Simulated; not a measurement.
**Ru: stress in a strained cell**

Ru is deformed so: zz strain of +2 %. What stress and forces result, by LAPW, PAW and all-electron datasets made for the crystal?

Method: DFT PBE, scalar-relativistic.

## Step 1: The structure to begin with

Symmetry: P6_3/mmc, No. 194, hexagonal system. Conventional cell: a = 2.706 Å, b = 2.706 Å, c = 4.282 Å, α = 90.00°, β = 90.00°, γ = 120.00°. Ru (site symmetry -6m2) has 12 Ru at 2.65 to 2.71 Å as nearest neighbours.

Coordinates:

```cif
data_structure
_symmetry_space_group_name_H-M 'P 1'
_symmetry_Int_Tables_number 1
_cell_length_a 2.7058
_cell_length_b 2.7058
_cell_length_c 4.2819
_cell_angle_alpha 90.000
_cell_angle_beta 90.000
_cell_angle_gamma 120.000
_cell_volume 27.15
loop_
_atom_site_label
_atom_site_type_symbol
_atom_site_fract_x
_atom_site_fract_y
_atom_site_fract_z
_atom_site_occupancy
Ru1 Ru 0.33333 0.66667 0.25000 1
Ru2 Ru 0.66667 0.33333 0.75000 1
```

Atoms are numbered in the order of the input: Ru1, Ru2.

## Step 2: After the deformation

Space group P6_3/mmc before, P6_3/mmc after.

## Step 3: Full-potential LAPW

The input, input.yaml:

```yaml
crystal:
  lattice:
    - [2.7057993342, 0.0, 0.0]
    - [-1.3528996671, 2.343290961, 0.0]
    - [0.0, 0.0, 4.367538]
  atoms:
    - { symbol: Ru, position: [0.3333333333, 0.6666666667, 0.25] }
    - { symbol: Ru, position: [0.6666666667, 0.3333333333, 0.75] }
kpoints:
  mp_grid: { grid: [14, 14, 8] }
  band_path:
    path:
      - [0.0, 0.0, 0.0]
      - [0.5, 0.0, 0.0]
      - [0.3333333333, 0.3333333333, 0.0]
      - [0.0, 0.0, 0.0]
      - [0.0, 0.0, 0.5]
      - [0.5, 0.0, 0.5]
      - [0.3333333333, 0.3333333333, 0.5]
      - [0.0, 0.0, 0.5]
      - [0.5, 0.0, 0.5]
    npoints: 5
scf:
  occupations: { method: fermi_dirac, width: 0.03 }
hamiltonian:
  xc: pbe
  pseudopotentials: { kind: all_electron, lapw: { basis_error: 0.0005 } }
output:
  forces: true
  stress: true
  eigenvalues: true
```

Run with:

```console
$ dft run input.yaml --threads 1 --pin off --max-ram 3072MiB --backend cpu --events-out ev --progress --plain --runs-dir out
```

What it wrote (excerpt; [...] marks lines left out):

```text
LAPW: plane waves up to 8.771 Å⁻¹, error target 5.0e-4 eV per atom; small_component_spin mean_spin; Ru in spheres of 1.343 Å, 32 of its electrons in bands, Dirac shells []
[...]
Pseudopotentials: kind: all_electron
Pseudopotential: Ru, LAPW, valence charge 32, Koelling and Harmon's equation, gaussian nucleus
Functional definition: PBE
[...]
Crystal: 2 atoms, lattice volume = 27.692 Å³
Basis set: ecut = 293.0709554071104 eV, 313 PW (Γ), exchange–correlation at level 2
Bands: 39, of which v1, the nominal top of the filled ones, is band 32 counted from 1 (31 counted from 0)
Symmetry: 24 space group operations
Space group: P63/mmc (ITA 194), of the structure as read, at distance tolerance 3.0e-5 Å
k-points: 120 of 1568
[...]
SCF iter   1: F=—  HF=-246591.585288 eV  |F-HF|=—  |Δ(HF+E_count)|=         —  Δρ=4.67e-2  dr2=2.96e-1  ethr=4.61e-4  ⟨swp⟩=2.6  Hψ=28805  notcnv=0
[...]
SCF iter   8: F=-246590.351264 eV  HF=-246590.351264 eV  |F-HF|=6.19e-8  |Δ(HF+E_count)|=   2.07e-7  Δρ=1.55e-5  dr2=6.96e-8  ethr=8.39e-10  ⟨swp⟩=2.0  Hψ=13590  notcnv=0
[...]
NSCF: frozen V_eff on 41 k-points
SCF converged after 8 iterations
Free energy (F): -246590.351264 eV
[...]
E sigma→0 (E₀):  -246590.347703 eV
Entropy (-TS):   -0.007122 eV (-3.561 meV/atom)
Fermi energy:    25.142437 eV
[...]
--- Forces (eV/Å), atoms counted from 1 ---
  atom   1  Ru     0.00000000    -0.00000000     0.00000000
  atom   2  Ru    -0.00000000     0.00000000     0.00000000
[...]
--- Stress (GPa, compression-positive) ---
        1.752329       0.000000       0.000000
        0.000000       1.752329      -0.000000
        0.000000      -0.000000      -9.136580
  P = ⅓ Tr σ = -1.8773 GPa (-18.773 kbar)
--- Band table (eV; the first three rows and the last of 120) ---
[...]
```

Wall time 24 s (1 thread of Intel Xeon 6975P-C (Granite Rapids), shared host); peak memory 0.57 GiB.

Result: pressure -1.88 GPa; no gap.

## Step 4: PAW with frozen cores

The input, input.yaml:

```yaml
crystal:
  lattice:
    - [2.7057993342, 0.0, 0.0]
    - [-1.3528996671, 2.343290961, 0.0]
    - [0.0, 0.0, 4.367538]
  atoms:
    - { symbol: Ru, position: [0.3333333333, 0.6666666667, 0.25] }
    - { symbol: Ru, position: [0.6666666667, 0.3333333333, 0.75] }
kpoints:
  mp_grid: { grid: [14, 14, 8] }
scf:
  occupations: { method: fermi_dirac, width: 0.03 }
hamiltonian:
  xc: pbe
  pseudopotentials: { kind: paw }
output:
  forces: true
  stress: true
  eigenvalues: true
  efg: { contact_densities: true }
  write_density: true
  write_potential: true
  elf: true
  volumetric_format: npy
```

Run with:

```console
$ dft run input.yaml --threads 1 --pin off --max-ram 3072MiB --backend cpu --events-out ev --progress --plain --runs-dir out
```

What it wrote:

```text
Ru: output.efg is read without spin–orbit coupling, which moves field gradients at and beside such atoms by some per cent and up to a factor of two; PAW files take it under magnetization.noncollinear and magnetization.spin_orbit
Engine: dft
Pseudopotentials: kind: paw
Pseudopotential: Ru, paw, valence charge 16, recommended cutoff 420 eV (normal)
Functional definition: PBE
  parameter kappa = 0.804
  parameter beta = 0.06672455060314922
  exchange = pbe_x(kappa = kappa, mu = beta*pi^2/3)
  correlation = pbe_c(beta = beta)
Crystal: 2 atoms, lattice volume = 27.692 Å³
Basis set: ecut = 420 eV, 549 PW (Γ), exchange–correlation on 40×40×60 points (8 copies of the dense FFT grid, shifted against one another)
Bands: 20, of which v1, the nominal top of the filled ones, is band 16 counted from 1 (15 counted from 0)
Symmetry: 24 space group operations
Space group: P63/mmc (ITA 194), of the structure as read, at distance tolerance 3.0e-5 Å
k-points: 120 of 1568
Non-local potential: Ru, projectors of the file, l = 0: 3, l = 1: 2, l = 2: 2, l = 3: 1
PAW form: soft (Blöchl's): semilocal exchange-correlation on the pseudo side does not see the compensation charge
PAW one-centre angular grid: Ru, 590 points (default); XC on 64 Gauss nodes
Initial density: superposition of atomic densities (neutral atoms: chi_scale 0, normalization atom), corrected by the library's trained network
Initial wavefunctions: pseudopotential atomic-orbital guess
Functional: x = pbe(κ = 0.804, μ = 0.2195149727645171), c = pbe(β = 0.06672455060314922)
SCF iter   1: F=—  HF=-11757.355147 eV  |F-HF|=—  |Δ(HF+E_count)|=         —  Δρ=6.34e-3  dr2=2.21e-3  ethr=1.77e-3  ⟨swp⟩=5.1  Hψ=9511  notcnv=0
preconditioner: auto → none  [metal: Δε(μ)=0.014 eV  Ē_g=5.680 eV  σ=0.030 eV  W_gap=0.11  n_scr=8 (ndim 8)  ℏωp=28.2 eV  f_vac=0.000  D(μ)=2.44/eV (n_scr^D=34)  sad-step TF]
SCF iter   2: F=—  HF=-11757.357710 eV  |F-HF|=—  |Δ(HF+E_count)|=   2.56e-3  Δρ=3.75e-3  dr2=8.16e-4  ethr=6.92e-6  ⟨swp⟩=2.0  Hψ=5299  notcnv=0
SCF iter   3: F=—  HF=-11757.358780 eV  |F-HF|=—  |Δ(HF+E_count)|=   1.07e-3  Δρ=2.58e-4  dr2=2.71e-6  ethr=2.55e-6  ⟨swp⟩=2.1  Hψ=3368  notcnv=0
SCF iter   4: F=—  HF=-11757.358756 eV  |F-HF|=—  |Δ(HF+E_count)|=   2.41e-5  Δρ=1.03e-4  dr2=4.24e-7  ethr=8.46e-9  ⟨swp⟩=2.2  Hψ=4303  notcnv=0
iter 5 did not close the SCF: its close was put off for the readings that it lacked (scf_convergence_deferred on its scf_iter line)
SCF iter   5: F=-11757.358757 eV  HF=-11757.358757 eV  |F-HF|=2.66e-8  |Δ(HF+E_count)|=   9.42e-7  Δρ=1.49e-5  dr2=3.34e-8  ethr=1.32e-9  ⟨swp⟩=2.2  Hψ=3819  notcnv=0
SCF iter   6: F=-11757.358757 eV  HF=-11757.358757 eV  |F-HF|=1.52e-9  |Δ(HF+E_count)|=   1.02e-8  Δρ=3.51e-6  dr2=2.58e-9  ethr=1.04e-10  ⟨swp⟩=5.3  Hψ=14824  notcnv=0
SCF 1 converged in 6 iterations: F = -11757.358757 eV  dr2 = 2.58e-9
SCF converged after 6 iterations
Free energy (F): -11757.358757 eV
Harris-Foulkes:  -11757.358757 eV  (|F-HF|=1.52e-9)
Internal energy: -11757.351647 eV  (E = F + TS)
E sigma→0 (E₀):  -11757.355202 eV
Entropy (-TS):   -0.007110 eV (-3.555 meV/atom)
Fermi energy:    22.944453 eV
--- Per-component energies (eV) ---
  E_band       = -122.130959
  E_kinetic    = 1027.158308
  E_local      = -2555.181347  (includes V_loc(G=0)·N_el)
  E_nonlocal   = 685.787094
  E_hartree    = 820.610012
  E_xc         = -380.813916
  E_vxc        = -478.073988  (∫ρ·V_xc dr)
  E_paw        = -6921.266215  (= ΣΔE_a)
  E_vpaw       = -443.037795  (= ΣTr[D̂ρ^β])
  E_aug_tail   = -0.000378  (compensation charges beyond the density's cutoff)
  E_ewald      = -4433.645205
  E_smearing   = -0.007110  (= −TS)
  E_closure    = -0.000000  (closes the sum)
  Σ components = -11757.358757   (vs F -11757.358757, Δ=0.00e0)
--- Forces (eV/Å), atoms counted from 1 ---
  atom   1  Ru     0.00000000     0.00000000     0.00000000
  atom   2  Ru    -0.00000000     0.00000000     0.00000000
  max |Σ_I F_I| component: 4.63e-18 eV/Å
--- Stress (GPa, compression-positive) ---
        1.805438       0.000000       0.000000
        0.000000       1.805438       0.000000
        0.000000       0.000000      -9.065986
  P = ⅓ Tr σ = -1.8184 GPa (-18.184 kbar)
--- PAW observables at the nuclei: V_zz in 10²¹ V/m², potentials from the cell's mean, atoms counted from 1 ---
  atom   1  Ru V_zz =    -0.233813   η = 0.0000   by run symmetry: allowed
            electrostatic potential = -6804.866224 V   contact ρ = 719496.883014 e/Å³
  atom   2  Ru V_zz =    -0.233813   η = 0.0000   by run symmetry: allowed
            electrostatic potential = -6804.866224 V   contact ρ = 719496.883014 e/Å³
--- Band table (eV; the first three rows and the last of 120) ---
  k-point 0: bands = ["-50.1309", "-49.9560", "-20.5632", "-19.6827", "-19.6827", "-19.5384", "-19.5384", "-19.5344", "15.0915", "16.9244", "20.4274", "20.4624", "20.4624", "21.0783", "21.0783", "21.7566", "21.7566", "24.0076", "24.1133", "24.1133"]
  k-point 1: bands = ["-50.1243", "-49.9628", "-20.5256", "-19.6772", "-19.6772", "-19.5753", "-19.5439", "-19.5439", "15.2578", "16.9730", "20.3519", "20.3867", "20.3867", "20.9918", "20.9918", "21.9566", "21.9566", "23.4596", "24.1110", "24.1110"]
  k-point 2: bands = ["-50.1056", "-49.9819", "-20.4181", "-19.6910", "-19.6617", "-19.6617", "-19.5597", "-19.5597", "15.7261", "17.0891", "20.1681", "20.2765", "20.2765", "20.7795", "20.7795", "22.2457", "22.4200", "22.4200", "24.0536", "24.0536"]
  k-point 119: bands = ["-49.9255", "-49.9255", "-20.3555", "-20.3555", "-20.1060", "-20.1060", "-19.7170", "-19.7170", "18.2767", "18.2767", "19.0634", "19.0634", "20.2962", "20.2962", "21.8428", "21.8428", "24.2199", "24.2199", "30.8626", "30.8626"]
```

It took 2.8 s on 1 thread of Intel Xeon 6975P-C (Granite Rapids), shared host; peak memory 0.43 GiB.

Read from it: pressure -1.82 GPa; no gap; Vzz Ru1 -0.23 (η = 0.00) (10²¹ V/m²).

Density in a lattice plane of the grid's cell (edges 2.71 and 4.37 Å, at 0.333 of the third edge), which holds Ru.

Ten even steps from ' ' (0.28 e/Å³) to '@' (9.97 e/Å³):
```
                  ..        
              ..::----::..  
            ..--++##**++--..
          ..--**%%@@@@##++::
          ..--**@@@@@@%%++::
          ..--**%%@@@@##++::
            ..--++##**++--..
              ..::----::..  
                  ..        
                            
                            
                            
                            
  ........                  
  ........                  
  ........                  
                            
                            
                            
                            
```
Columns run along the first of these edges and rows up along the second, over one cell in 14 and 20 even steps from the bottom left corner. Atoms in the plane (fractional): Ru at (0.67, 0.75).

ELF in the same plane.

Ten even steps from '0' (0.21) to '9' (0.67):
```
11111001233210
01110025788741
10110269999984
20110389745897
30111489612797
20110389745897
10110269999984
01110025788741
11111001233210
11111110000011
10000122111121
00000012222211
12322101222110
24554200122100
35654210111101
24554200122100
12322101222110
00000012222211
10000122111121
11111110000011
```
Columns run along the first of these edges and rows up along the second, over one cell in 14 and 20 even steps from the bottom left corner. Atoms in the plane (fractional): Ru at (0.67, 0.75).

Both are smooth fields of the valence electrons: close to the nuclei they are not physical.

## Step 5: Datasets made for this crystal

Changes to input.yaml since step 4:

```diff
@@ -14,3 +14,3 @@
   xc: pbe
-  pseudopotentials: { kind: paw }
+  pseudopotentials: { kind: all_electron, datasets: crystal }
 output:
@@ -20,5 +20 @@
   efg: { contact_densities: true }
-  write_density: true
-  write_potential: true
-  elf: true
-  volumetric_format: npy
```

Run with:

```console
$ dft run input.yaml --threads 1 --pin off --max-ram 3072MiB --backend cpu --events-out ev --progress --plain --runs-dir out
```

What it wrote (excerpt; [...] marks lines left out):

```text
[...]
band count auto-derived: 13 (N_el = 16.0; filled up to band 8; 12 by the electrons, moments and atoms)
Ru: output.efg is read without spin–orbit coupling, which moves field gradients at and beside such atoms by some per cent and up to a factor of two; PAW files take it under magnetization.noncollinear and magnetization.spin_orbit
[...]
Pseudopotentials: kind: all_electron
Pseudopotential: Ru, paw, valence charge 16, recommended cutoff 320 eV (normal), Koelling and Harmon's equation, gaussian nucleus
Functional definition: PBE
[...]
Crystal: 2 atoms, lattice volume = 27.692 Å³
Basis set: ecut = 320 eV, 373 PW (Γ), exchange–correlation on 32×32×54 points (8 copies of the dense FFT grid, shifted against one another)
Bands: 13, of which v1, the nominal top of the filled ones, is band 8 counted from 1 (7 counted from 0)
Symmetry: 24 space group operations
[...]
  atom   1  Ru    -0.00000000     0.00000000     0.00000000
  atom   2  Ru    -0.00000000    -0.00000000     0.00000000
[...]
--- Stress (GPa, compression-positive) ---
        1.753279      -0.000000       0.000000
        0.000000       1.753279      -0.000000
        0.000000      -0.000000      -9.135118
  P = ⅓ Tr σ = -1.8762 GPa (-18.762 kbar)
  It holds what live shells' own plane waves past their cutoff add
--- PAW observables at the nuclei: V_zz in 10²¹ V/m², potentials from the cell's mean, atoms counted from 1 ---
  atom   1  Ru V_zz =    -0.284917   η = 0.0000   by run symmetry: allowed
            electrostatic potential = -6805.049418 V   contact ρ = 719532.092507 e/Å³
  atom   2  Ru V_zz =    -0.284917   η = 0.0000   by run symmetry: allowed
            electrostatic potential = -6805.049418 V   contact ρ = 719532.092507 e/Å³
--- Band table (eV; the first three rows and the last of 120) ---
  k-point 0: bands = ["17.2876", "19.1218", "22.6266", "22.6614", "22.6614", "23.2772", "23.2772", "23.9555", "23.9555", "26.2007", "26.3116"]
[...]
```

It took 7.6 s on 1 thread of Intel Xeon 6975P-C (Granite Rapids), shared host; peak memory 0.55 GiB.

In short: pressure -1.88 GPa; no gap; Vzz Ru1 -0.28 (η = 0.00) (10²¹ V/m²).

## Step 6: Stress and forces compared

Stress (GPa, compression positive):

| method | xx | yy | zz | yz | xz | xy |
| --- | --- | --- | --- | --- | --- | --- |
| LAPW | 1.75 | 1.75 | -9.14 | 0.00 | 0.00 | 0.00 |
| PAW | 1.81 | 1.81 | -9.07 | 0.00 | 0.00 | 0.00 |
| crystal datasets | 1.75 | 1.75 | -9.14 | 0.00 | 0.00 | 0.00 |

| method | pressure (GPa) | Vzz Ru1 (10²¹ V/m²) | SCF cycles, all passes |
| --- | --- | --- | --- |
| LAPW | -1.88 | – | 8 |
| PAW | -1.82 | -0.23 | 6 |
| crystal datasets | -1.88 | -0.28 | 8 |

## Step 7: Outcome

| quantity | value |
| --- | --- |
| pressure | LAPW -1.88, PAW -1.82, crystal datasets -1.88 GPa |
| largest shear or deviatoric stress (LAPW) | 7.26 GPa |

In words: The largest part of the stress beyond the pressure is 7.26 GPa in size, in the zz component; the atoms are carried along and not relaxed. No run of the undeformed cell stands beside it, so the pressure holds what the given cell had before the change. PAW: stress within 0.07 GPa of LAPW. Crystal datasets: stress within 0.01 GPa of LAPW.
